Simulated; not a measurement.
# BaAlSi: a test of stability by relaxation, part 2 of 2

Aim: for BaAlSi, relax the cell, break the symmetry and see whether a relaxation comes back and disturb the structure and relax it again.

DFT r2SCAN, scalar-relativistic, plane waves, PAW. The steps go on from the part before.

### Step 7. The disturbance

Atom 2 moved 0.15 Å. Displacements in the unstrained cell, with the mean shift removed:

| atom | ux (Å) | uy (Å) | uz (Å) |
| --- | --- | --- | --- |
| Ba1 | 0.042 | -0.027 | -0.006 |
| Al2 | -0.083 | 0.054 | 0.012 |
| Si3 | 0.042 | -0.027 | -0.006 |

### Step 8. The disturbed cell, one point

input.yaml

```yaml
crystal:
  lattice:
    - [4.307356804, 0.0, 0.0]
    - [-2.153678402, 3.7302804155, 0.0]
    - [0.0, 0.0, 5.2066337111]
  atoms:
    - { symbol: Ba, position: [0.0060712574, -0.0072114056, -0.0011988225] }
    - { symbol: Al, position: [0.6545241519, 0.3477561446, 0.502397645] }
    - { symbol: Si, position: [0.3394045907, 0.6594552611, 0.4988011775] }
basis:
  ecutwfc: 500
kpoints:
  mp_grid: { grid: [12, 12, 8] }
hamiltonian:
  xc: r2scan
scf:
  occupations: { method: gaussian, width: 0.15 }
output:
  forces: true
  stress: true
  eigenvalues: true
```

Launch:

```
$ dft run input.yaml --threads 1 --pin off --max-ram 2560MiB --backend cpu --events-out ev --progress --plain --runs-dir out
```

Log:

```text
Warning: RAYON_NUM_THREADS=1 ignored (pool sized by the plan → 1); use --threads N
Engine: dft, x86_64-unknown-linux-gnu
Pseudopotentials: kind: paw
Pseudopotential: Ba, paw, valence charge 10, recommended cutoff 500 eV (meta_gga), Ba.paw
Pseudopotential: Al, paw, valence charge 3, recommended cutoff 500 eV (meta_gga), Al.paw
Pseudopotential: Si, paw, valence charge 4, recommended cutoff 500 eV (meta_gga), Si.paw
Functional definition: r2SCAN
  parameter k0 = 0.174
  parameter k1 = 0.065
  parameter a1 = 4.9479
  exchange = r2scan_x(k0 = k0, k1 = k1, a1 = a1)
  correlation = r2scan_c
Crystal: 3 atoms, lattice volume = 83.658 Å³
Basis set: ecut = 500 eV, 2149 PW (Γ), exchange–correlation on 128×128×160 points (64 copies of the dense FFT grid, shifted against one another)
Bands: 13, of which v1, the nominal top of the filled ones, is band 9 counted from 1 (8 counted from 0)
Symmetry: 1 space group operations
Space group: P1 (ITA 1), of the structure as read, at distance tolerance 4.4e-5 Å
k-points: 580 of 1152 (time reversal used)
Non-local potential: Ba, projectors of the file, l = 0: 3, l = 1: 2, l = 2: 2, l = 3: 2
Non-local potential: Al, projectors of the file, l = 0: 2, l = 1: 2, l = 2: 1
Non-local potential: Si, projectors of the file, l = 0: 2, l = 1: 2, l = 2: 2
PAW form: soft (Blöchl's): semilocal exchange-correlation on the pseudo side does not see the compensation charge
PAW frozen core: Ba, regenerated for the run's functional (the file was generated under x = pbe(κ = 0.804, μ = 0.2195149727645171), c = pbe(β = 0.06672455060314922))
PAW frozen core: Al, regenerated for the run's functional (the file was generated under x = pbe(κ = 0.804, μ = 0.2195149727645171), c = pbe(β = 0.06672455060314922))
PAW frozen core: Si, regenerated for the run's functional (the file was generated under x = pbe(κ = 0.804, μ = 0.2195149727645171), c = pbe(β = 0.06672455060314922))
PAW one-centre angular grid: Ba, 302 points (default); XC on 160 Gauss nodes
PAW one-centre angular grid: Al, 302 points (default); XC on 160 Gauss nodes
PAW one-centre angular grid: Si, 302 points (default); XC on 160 Gauss nodes
Initial density: superposition of atomic densities (neutral atoms: chi_scale 0, normalization atom), corrected by the library's trained network
Initial wavefunctions: pseudopotential atomic-orbital guess
Functional: x = r2scan, c = r2scan; τ floored in thin density (d = 2e-4 eV/Å³)
SCF iter   1: F=—  HF=-7145.165547 eV  |F-HF|=—  |Δ(HF+E_count)|=         —  Δρ=3.55e-3  dr2=1.54e-2  dr2_τ=1.03e-2  ethr=1.77e-3  ⟨swp⟩=6.9  Hψ=54934  notcnv=0
preconditioner: auto → Kerker (q_TF=auto, 2.092 Å⁻¹)  [metal: Δε(μ)=0.006 eV  Ē_g=10.496 eV  σ=0.150 eV  W_gap=0.02  n_scr=20 (ndim 8)  ℏωp=15.7 eV  f_vac=0.000  D(μ)=1.36/eV (n_scr^D=8)]
SCF iter   2: F=—  HF=-7145.235229 eV  |F-HF|=—  |Δ(HF+E_count)|=   6.97e-2  Δρ=2.25e-3  dr2=5.86e-3  dr2_τ=1.32e-4  ethr=9.06e-5  ⟨swp⟩=2.0  Hψ=19093  notcnv=0  defer=56
SCF iter   3: F=—  HF=-7145.234645 eV  |F-HF|=—  |Δ(HF+E_count)|=   5.84e-4  Δρ=4.37e-4  dr2=3.57e-4  dr2_τ=1.96e-5  ethr=3.45e-5  ⟨swp⟩=2.8  Hψ=13727  notcnv=0  defer=56
SCF iter   4: F=—  HF=-7145.234717 eV  |F-HF|=—  |Δ(HF+E_count)|=   7.20e-5  Δρ=1.64e-4  dr2=5.48e-5  dr2_τ=3.52e-7  ethr=2.10e-6  ⟨swp⟩=2.6  Hψ=12487  notcnv=0  defer=56
SCF iter   5: F=—  HF=-7145.234732 eV  |F-HF|=—  |Δ(HF+E_count)|=   1.52e-5  Δρ=5.04e-5  dr2=5.48e-6  dr2_τ=3.66e-8  ethr=3.22e-7  ⟨swp⟩=2.4  Hψ=12089  notcnv=0  defer=56
SCF iter   6: F=—  HF=-7145.234734 eV  |F-HF|=—  |Δ(HF+E_count)|=   1.83e-6  Δρ=1.74e-5  dr2=6.38e-7  dr2_τ=4.49e-9  ethr=3.23e-8  ⟨swp⟩=2.6  Hψ=11861  notcnv=0  defer=56
Error: SIGTERM received: cancelled by the caller after 6 completed SCF iterations
```

It took 3 min on 1 thread of Intel Xeon at 2.50GHz (Skylake/Cascade Lake), shared host.

The run hit its time limit, so its numbers aren't used.

### Step 9. The disturbance

All atoms moved at random, sigma 0.05 Å a component. Displacements in the unstrained cell, with the mean shift removed:

| atom | ux (Å) | uy (Å) | uz (Å) |
| --- | --- | --- | --- |
| Ba1 | -0.022 | -0.008 | 0.057 |
| Al2 | 0.049 | 0.029 | -0.028 |
| Si3 | -0.027 | -0.021 | -0.029 |

### Step 10. Single point of the disturbed structure

input.yaml

```yaml
crystal:
  lattice:
    - [4.307356804, 0.0, 0.0]
    - [-2.153678402, 3.7302804155, 0.0]
    - [0.0, 0.0, 5.2066337111]
  atoms:
    - { symbol: Ba, position: [-0.0062425976, -0.0021168092, 0.0110038082] }
    - { symbol: Al, position: [0.6819353727, 0.3411389222, 0.4946407801] }
    - { symbol: Si, position: [0.3243072249, 0.6609778869, 0.4943554117] }
basis:
  ecutwfc: 500
kpoints:
  mp_grid: { grid: [12, 12, 8] }
hamiltonian:
  xc: r2scan
scf:
  occupations: { method: gaussian, width: 0.15 }
output:
  forces: true
  stress: true
  eigenvalues: true
```

Launch:

```
$ dft run input.yaml --threads 1 --pin off --max-ram 2560MiB --backend cpu --events-out ev --progress --plain --runs-dir out
```

Log:

```text
Warning: RAYON_NUM_THREADS=1 ignored (pool sized by the plan → 1); use --threads N
[... 11 set-up lines as earlier in the session ...]
Crystal: 3 atoms, lattice volume = 83.658 Å³
Basis set: ecut = 500 eV, 2149 PW (Γ), exchange–correlation on 128×128×160 points (64 copies of the dense FFT grid, shifted against one another)
Bands: 13, of which v1, the nominal top of the filled ones, is band 9 counted from 1 (8 counted from 0)
[... 2 set-up lines as earlier in the session ...]
k-points: 580 of 1152 (time reversal used)
[... 13 set-up lines as earlier in the session ...]
SCF iter   1: F=—  HF=-7145.229451 eV  |F-HF|=—  |Δ(HF+E_count)|=         —  Δρ=3.56e-3  dr2=1.57e-2  dr2_τ=1.01e-2  ethr=1.77e-3  ⟨swp⟩=6.9  Hψ=54987  notcnv=0
preconditioner: auto → Kerker (q_TF=auto, 2.092 Å⁻¹)  [metal: Δε(μ)=0.008 eV  Ē_g=10.500 eV  σ=0.150 eV  W_gap=0.03  n_scr=20 (ndim 8)  ℏωp=15.7 eV  f_vac=0.000  D(μ)=1.33/eV (n_scr^D=8)]
SCF iter   2: F=—  HF=-7145.299265 eV  |F-HF|=—  |Δ(HF+E_count)|=   6.98e-2  Δρ=2.24e-3  dr2=5.83e-3  dr2_τ=1.34e-4  ethr=9.21e-5  ⟨swp⟩=2.0  Hψ=19085  notcnv=0  defer=56
SCF iter   3: F=—  HF=-7145.298686 eV  |F-HF|=—  |Δ(HF+E_count)|=   5.78e-4  Δρ=4.43e-4  dr2=3.65e-4  dr2_τ=1.82e-5  ethr=3.43e-5  ⟨swp⟩=2.8  Hψ=13694  notcnv=0  defer=56
SCF iter   4: F=—  HF=-7145.298759 eV  |F-HF|=—  |Δ(HF+E_count)|=   7.24e-5  Δρ=1.65e-4  dr2=5.39e-5  dr2_τ=3.27e-7  ethr=2.15e-6  ⟨swp⟩=2.5  Hψ=12448  notcnv=0  defer=56
SCF iter   5: F=—  HF=-7145.298775 eV  |F-HF|=—  |Δ(HF+E_count)|=   1.57e-5  Δρ=4.95e-5  dr2=5.40e-6  dr2_τ=3.74e-8  ethr=3.17e-7  ⟨swp⟩=2.5  Hψ=12213  notcnv=0  defer=56
Error: SIGTERM received: cancelled by the caller after 5 completed SCF iterations
```

It took 2.6 min on 1 thread of Intel Xeon at 2.50GHz (Skylake/Cascade Lake), shared host.

Time ran out before the run ended; nothing from it is used below.

### Step 11. The disturbance

All atoms moved at random, sigma 0.25 Å a component, cell strained at random, sigma 0.06. Displacements in the unstrained cell, with the mean shift removed:

| atom | ux (Å) | uy (Å) | uz (Å) |
| --- | --- | --- | --- |
| Ba1 | -0.228 | 0.152 | 0.192 |
| Al2 | 0.208 | -0.159 | 0.349 |
| Si3 | 0.020 | 0.008 | -0.540 |

Strain (xx, yy, zz, yz, xz, xy; engineering shear): (-0.0194, 0.0482, -0.0632, 0.0018, -0.0342, -0.0831).

### Step 12. The disturbed cell, one point

input.yaml

```yaml
crystal:
  lattice:
    - [4.2237515276, -0.1790378128, -0.0736454214]
    - [-2.2669270579, 3.9996263068, 0.0401315028]
    - [-0.0890208895, 0.0046183307, 4.8776732775]
  atoms:
    - { symbol: Ba, position: [-0.0326878411, 0.0406197591, 0.0368745252] }
    - { symbol: Al, position: [0.6937156383, 0.2906868571, 0.566936256] }
    - { symbol: Si, position: [0.3389722028, 0.6686933839, 0.3961892188] }
basis:
  ecutwfc: 500
kpoints:
  mp_grid: { grid: [12, 12, 8] }
hamiltonian:
  xc: r2scan
scf:
  occupations: { method: gaussian, width: 0.15 }
output:
  forces: true
  stress: true
  eigenvalues: true
  write_density: true
  write_potential: true
  elf: true
  volumetric_format: npy
```

Launch:

```
$ dft run input.yaml --threads 1 --pin off --max-ram 2560MiB --backend cpu --events-out ev --progress --plain --runs-dir out
```

Log:

```text
Warning: RAYON_NUM_THREADS=1 ignored (pool sized by the plan → 1); use --threads N
[... 11 set-up lines as earlier in the session ...]
Crystal: 3 atoms, lattice volume = 80.395 Å³
Basis set: ecut = 500 eV, 2031 PW (Γ), exchange–correlation on 128×144×144 points (64 copies of the dense FFT grid, shifted against one another)
Bands: 13, of which v1, the nominal top of the filled ones, is band 9 counted from 1 (8 counted from 0)
[... 1 set-up line as earlier in the session ...]
Space group: P1 (ITA 1), of the structure as read, at distance tolerance 4.3e-5 Å
k-points: 580 of 1152 (time reversal used)
[... 13 set-up lines as earlier in the session ...]
SCF iter   1: F=—  HF=-7143.917094 eV  |F-HF|=—  |Δ(HF+E_count)|=         —  Δρ=4.03e-3  dr2=1.90e-2  dr2_τ=1.03e-2  ethr=1.77e-3  ⟨swp⟩=6.8  Hψ=55514  notcnv=0
preconditioner: auto → Kerker (q_TF=auto, 2.106 Å⁻¹)  [metal: Δε(μ)=0.005 eV  Ē_g=10.235 eV  σ=0.150 eV  W_gap=0.02  n_scr=14 (ndim 8)  ℏωp=16.0 eV  f_vac=0.000  D(μ)=2.13/eV (n_scr^D=18)]
SCF iter   2: F=—  HF=-7144.011024 eV  |F-HF|=—  |Δ(HF+E_count)|=   9.39e-2  Δρ=2.71e-3  dr2=9.04e-3  dr2_τ=1.55e-4  ethr=1.12e-4  ⟨swp⟩=2.0  Hψ=19701  notcnv=0  defer=19
SCF iter   3: F=—  HF=-7144.010448 eV  |F-HF|=—  |Δ(HF+E_count)|=   5.75e-4  Δρ=6.31e-4  dr2=6.37e-4  dr2_τ=3.74e-5  ethr=5.32e-5  ⟨swp⟩=2.4  Hψ=13519  notcnv=0  defer=19
SCF iter   4: F=—  HF=-7144.010525 eV  |F-HF|=—  |Δ(HF+E_count)|=   7.64e-5  Δρ=2.16e-4  dr2=5.88e-5  dr2_τ=9.38e-7  ethr=3.75e-6  ⟨swp⟩=2.9  Hψ=12604  notcnv=0  defer=19
Error: SIGTERM received: cancelled by the caller after 4 completed SCF iterations
```

Run time: 2.1 min. Hardware: 1 thread of Intel Xeon at 2.50GHz (Skylake/Cascade Lake), shared host.

Time ran out before the run ended; nothing from it is used below.

### Step 13. What came out

The summary covers parts 1 to 2. Changes of volume or cell count from the first structure of part 1.

| quantity | value |
| --- | --- |
| relaxed cell | a = 4.307 Å, b = 4.307 Å, c = 5.207 Å, α = 90.00°, β = 90.00°, γ = 120.00° |
| space group (0.01 Å) | P-6m2 (No. 187) |
| volume | 27.89 Å³/atom |
| formation energy (elements from runs with the same settings, not shown) | -0.47 eV/atom |
| atom 2 moved 0.15 A | timeout |
| all atoms moved at random, sigma 0.05 A a component | timeout |
| all atoms moved at random, sigma 0.25 A a component, cell strained at random, sigma 0.06 | timeout |
| step 4, run with dispersion d4, occupations.method fermi_dirac (against step 3) | -81.8 meV/atom; the pressure goes from 0.0 to -0.5 GPa |
| step 6, run with ecutrho_ratio 9, occupations.method cold, occupations.width 0.2 (against step 5) | -0.1 meV/atom |

The volume hardly moved (-0.4 %). Test of stability by relaxation, step 7: this part did not finish, so it gives no result. Test of stability by relaxation, step 9: this part did not finish, so it gives no result. Test of stability by relaxation, step 11: this part did not finish, so it gives no result.
